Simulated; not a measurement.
**Ti6O: tests of the settings**

This session on Ti6O sets out to test the k-point mesh shifted by half a step.

Computed with an electronic-structure code (DFT PBE, scalar-relativistic, plane waves, PAW, unless a step's input says otherwise).

## Step 1: The system as given

It takes space group P-31m (No. 162, trigonal). The conventional cell has a = 5.130 Å, b = 5.130 Å, c = 4.740 Å, α = 90.00°, β = 90.00°, γ = 120.00°. Ti (site symmetry m) is surrounded by 1 O at 2.08 Å. O (site symmetry -3m) is surrounded by 6 Ti at 2.08 Å.

As a file:

```cif
data_structure
_symmetry_space_group_name_H-M 'P 1'
_symmetry_Int_Tables_number 1
_cell_length_a 5.1300
_cell_length_b 5.1300
_cell_length_c 4.7400
_cell_angle_alpha 90.000
_cell_angle_beta 90.000
_cell_angle_gamma 120.000
_cell_volume 108.03
loop_
_atom_site_label
_atom_site_type_symbol
_atom_site_fract_x
_atom_site_fract_y
_atom_site_fract_z
_atom_site_occupancy
Ti1 Ti 0.33300 0.00000 0.25000 1
Ti2 Ti 0.00000 0.33300 0.25000 1
Ti3 Ti 0.66700 0.66700 0.25000 1
Ti4 Ti 0.00000 0.66700 0.75000 1
Ti5 Ti 0.66700 0.00000 0.75000 1
Ti6 Ti 0.33300 0.33300 0.75000 1
O1 O 0.00000 0.00000 0.00000 1
```

Source of the structure: the Crystallography Open Database. It is taken as it stands there.

## Step 2: The base run, which the others are set against

File input.yaml:

```yaml
crystal:
  lattice:
    - [5.1299998608, 0.0, 0.0]
    - [-2.5649999304, 4.4427102009, 0.0]
    - [0.0, 0.0, 4.74]
  atoms:
    - { symbol: Ti, position: [0.333, 0.0, 0.25] }
    - { symbol: Ti, position: [0.0, 0.333, 0.25] }
    - { symbol: Ti, position: [0.667, 0.667, 0.25] }
    - { symbol: Ti, position: [0.0, 0.667, 0.75] }
    - { symbol: Ti, position: [0.667, 0.0, 0.75] }
    - { symbol: Ti, position: [0.333, 0.333, 0.75] }
    - { symbol: O, position: [0.0, 0.0, 0.0] }
basis:
  ecutwfc: 420
kpoints:
  mp_grid: { grid: [12, 12, 8] }
hamiltonian:
  xc: pbe
scf:
  occupations: { method: gaussian, width: 0.1 }
output:
  forces: true
  stress: true
  eigenvalues: true
  populations: true
  write_density: true
  write_potential: true
  elf: true
  volumetric_format: npy
```

Its results, from an earlier run: -2224.0787 eV/atom at zero smearing, pressure -0.23 GPa, largest force 0.486 eV/Å, no gap on the mesh, in 7 SCF cycles and 34 s.

## Step 3: K-point mesh shifted by half a step set to 6×6×4

Edit input.yaml of step 2 so:

```diff
@@ -16,3 +16,3 @@
 kpoints:
-  mp_grid: { grid: [12, 12, 8] }
+  mp_grid: { grid: [6, 6, 4], shift: [0.5, 0.5, 0.5] }
 hamiltonian:
@@ -25,6 +25 @@
   eigenvalues: true
-  populations: true
-  write_density: true
-  write_potential: true
-  elf: true
-  volumetric_format: npy
```

On the command line:

```console
dft run input.yaml --threads 2 --pin off --max-ram 5120MiB --backend cpu --events-out ev --progress --plain --runs-dir out
```

Standard output (excerpt; [...] marks lines left out):

```text
Warning: crystal.symmetry: narrowed to the stabiliser of the k-point mesh — unitary ops 12 → 4; excluded 8 operations that carry a point of the 6×6×4 mesh (shift [0.5, 0.5, 0.5]) off the mesh (the run samples exactly the mesh kpoints.mp_grid names, as under crystal.symmetry.detect: false, [...]
Warning: RAYON_NUM_THREADS=2 ignored (pool sized by the plan → 2); use --threads N
[...]
Pseudopotentials: kind: paw
Pseudopotential: Ti, paw, valence charge 12, recommended cutoff 420 eV (normal), Ti.paw
Pseudopotential: O, paw, valence charge 6, recommended cutoff 420 eV (normal), O.paw
Functional definition: PBE
[...]
Crystal: 7 atoms, lattice volume = 108.030 Å³
Basis set: ecut = 420 eV, 2097 PW (Γ), exchange–correlation on 72×72×64 points (8 copies of the dense FFT grid, shifted against one another)
Bands: 47, of which v1, the nominal top of the filled ones, is band 39 counted from 1 (38 counted from 0)
Symmetry: 4 space group operations
k-points: 42 of 144
[...]
SCF iter   1: F=—  HF=-15568.550026 eV  |F-HF|=—  |Δ(HF+E_count)|=         —  Δρ=5.89e-3  dr2=3.05e-2  ethr=1.77e-3  ⟨swp⟩=6.8  Hψ=7930  notcnv=0
[...]
SCF iter   7: F=-15568.548261 eV  HF=-15568.548261 eV  |F-HF|=5.93e-8  |Δ(HF+E_count)|=   1.38e-7  Δρ=8.29e-6  dr2=9.32e-8  ethr=1.28e-10  ⟨swp⟩=9.9  Hψ=7717  notcnv=0
[...]
SCF converged after 7 iterations
Free energy (F): -15568.548261 eV
[...]
E sigma→0 (E₀):  -15568.536578 eV
Entropy (-TS):   -0.023366 eV (-3.338 meV/atom)
Fermi energy:    13.559570 eV
[...]
--- Forces (eV/Å), atoms counted from 1 ---
  atom   1  Ti    -0.05415087     0.00265173     0.46805025
  atom   2  Ti     0.02937190    -0.04557017     0.46805025
  atom   3  Ti     0.02684803     0.04650215     0.47514278
  atom   4  Ti    -0.02937190     0.04557017    -0.46805025
  atom   5  Ti     0.05415087    -0.00265173    -0.46805025
  atom   6  Ti    -0.02684803    -0.04650215    -0.47514278
  atom   7  O      0.00000000     0.00000000     0.00000000
[...]
--- Stress (GPa, compression-positive) ---
       -0.038057      -0.024670      -0.005045
       -0.024670      -0.066543      -0.008738
       -0.005045      -0.008738      -0.439069
  P = ⅓ Tr σ = -0.1812 GPa (-1.812 kbar)
--- Band table (eV; the first three rows and the last of 42) ---
[...]
```

Run time: 6.7 s. Hardware: 2 threads of Intel Xeon at 2.70GHz, shared host; peak memory 0.5 GiB.

Result: -2224.0767 eV/atom at zero smearing, pressure -0.18 GPa, largest force 0.478 eV/Å and no gap on the mesh. The log warns that the mesh lowers the symmetry.

## Step 4: K-point mesh shifted by half a step set to 6×6×6

Edit input.yaml of step 3 so:

```diff
@@ -16,3 +16,3 @@
 kpoints:
-  mp_grid: { grid: [6, 6, 4], shift: [0.5, 0.5, 0.5] }
+  mp_grid: { grid: [6, 6, 6], shift: [0.5, 0.5, 0.5] }
 hamiltonian:
```

On the command line:

```console
dft run input.yaml --threads 2 --pin off --max-ram 5120MiB --backend cpu --events-out ev --progress --plain --runs-dir out
```

Standard output (excerpt; [...] marks lines left out):

```text
Warning: crystal.symmetry: narrowed to the stabiliser of the k-point mesh — unitary ops 12 → 4; excluded 8 operations that carry a point of the 6×6×6 mesh (shift [0.5, 0.5, 0.5]) off the mesh (the run samples exactly the mesh kpoints.mp_grid names, as under crystal.symmetry.detect: false, [...]
Warning: RAYON_NUM_THREADS=2 ignored (pool sized by the plan → 2); use --threads N
[...]
[... 4 set-up lines as earlier in the session ...]
[...]
Crystal: 7 atoms, lattice volume = 108.030 Å³
Basis set: ecut = 420 eV, 2097 PW (Γ), exchange–correlation on 72×72×64 points (8 copies of the dense FFT grid, shifted against one another)
Bands: 47, of which v1, the nominal top of the filled ones, is band 39 counted from 1 (38 counted from 0)
[... 1 set-up line as earlier in the session ...]
k-points: 63 of 216
[...]
SCF iter   1: F=—  HF=-15568.560036 eV  |F-HF|=—  |Δ(HF+E_count)|=         —  Δρ=5.59e-3  dr2=2.89e-2  ethr=1.77e-3  ⟨swp⟩=6.4  Hψ=11733  notcnv=0
[...]
SCF iter   7: F=-15568.558123 eV  HF=-15568.558123 eV  |F-HF|=6.00e-8  |Δ(HF+E_count)|=   9.42e-8  Δρ=8.28e-6  dr2=8.39e-8  ethr=1.28e-10  ⟨swp⟩=9.8  Hψ=11498  notcnv=0
[...]
SCF converged after 7 iterations
Free energy (F): -15568.558123 eV
[...]
E sigma→0 (E₀):  -15568.542703 eV
Entropy (-TS):   -0.030840 eV (-4.406 meV/atom)
Fermi energy:    13.548821 eV
[...]
--- Forces (eV/Å), atoms counted from 1 ---
  atom   1  Ti    -0.05594635     0.00197967     0.47723462
  atom   2  Ti     0.02968762    -0.04746112     0.47723462
  atom   3  Ti     0.02708458     0.04691186     0.47943699
  atom   4  Ti    -0.02968762     0.04746112    -0.47723462
  atom   5  Ti     0.05594635    -0.00197967    -0.47723462
  atom   6  Ti    -0.02708458    -0.04691186    -0.47943699
  atom   7  O      0.00000000     0.00000000     0.00000000
[...]
--- Stress (GPa, compression-positive) ---
       -0.167305      -0.014356       0.002997
       -0.014356      -0.183881       0.005190
        0.002997       0.005190      -0.309209
  P = ⅓ Tr σ = -0.2201 GPa (-2.201 kbar)
--- Band table (eV; the first three rows and the last of 63) ---
[...]
```

Wall time 11 s (2 threads of Intel Xeon at 2.70GHz, shared host); peak memory 0.56 GiB.

Result: -2224.0775 eV/atom at zero smearing, pressure -0.22 GPa, largest force 0.482 eV/Å and no gap on the mesh. The log warns that the mesh lowers the symmetry.

## Step 5: Summary: the k-point mesh shifted by half a step

Energies are per atom, extrapolated to zero smearing, and count from the base run (12×12×8 mesh through Γ, Gaussian smearing of 0.1 eV). Pressure is positive in compression.

| shifted mesh | ΔE (meV/atom) | pressure (GPa) | largest change of a force component (eV/Å) | irreducible points | SCF cycles | CPU time |
| --- | --- | --- | --- | --- | --- | --- |
| 6×6×4 | 2.09 | -0.18 | 0.015 | 42 | 7 | 13 s |
| 6×6×6 | 1.22 | -0.22 | 0.006 | 63 | 7 | 22 s |

Times: CPU seconds on a shared machine, a rough guide.

## Step 6: Outcome

```
                                                 quantity                   value
largest energy shift, k-point mesh shifted by half a step  2.09 meV/atom at 6×6×4
```

In words: The densest shifted mesh lands 1.22 meV/atom from the base run. The shift lowers the symmetry that the mesh keeps. Spin polarisation is off in the runs that give these values; a magnetic solution could lie lower.
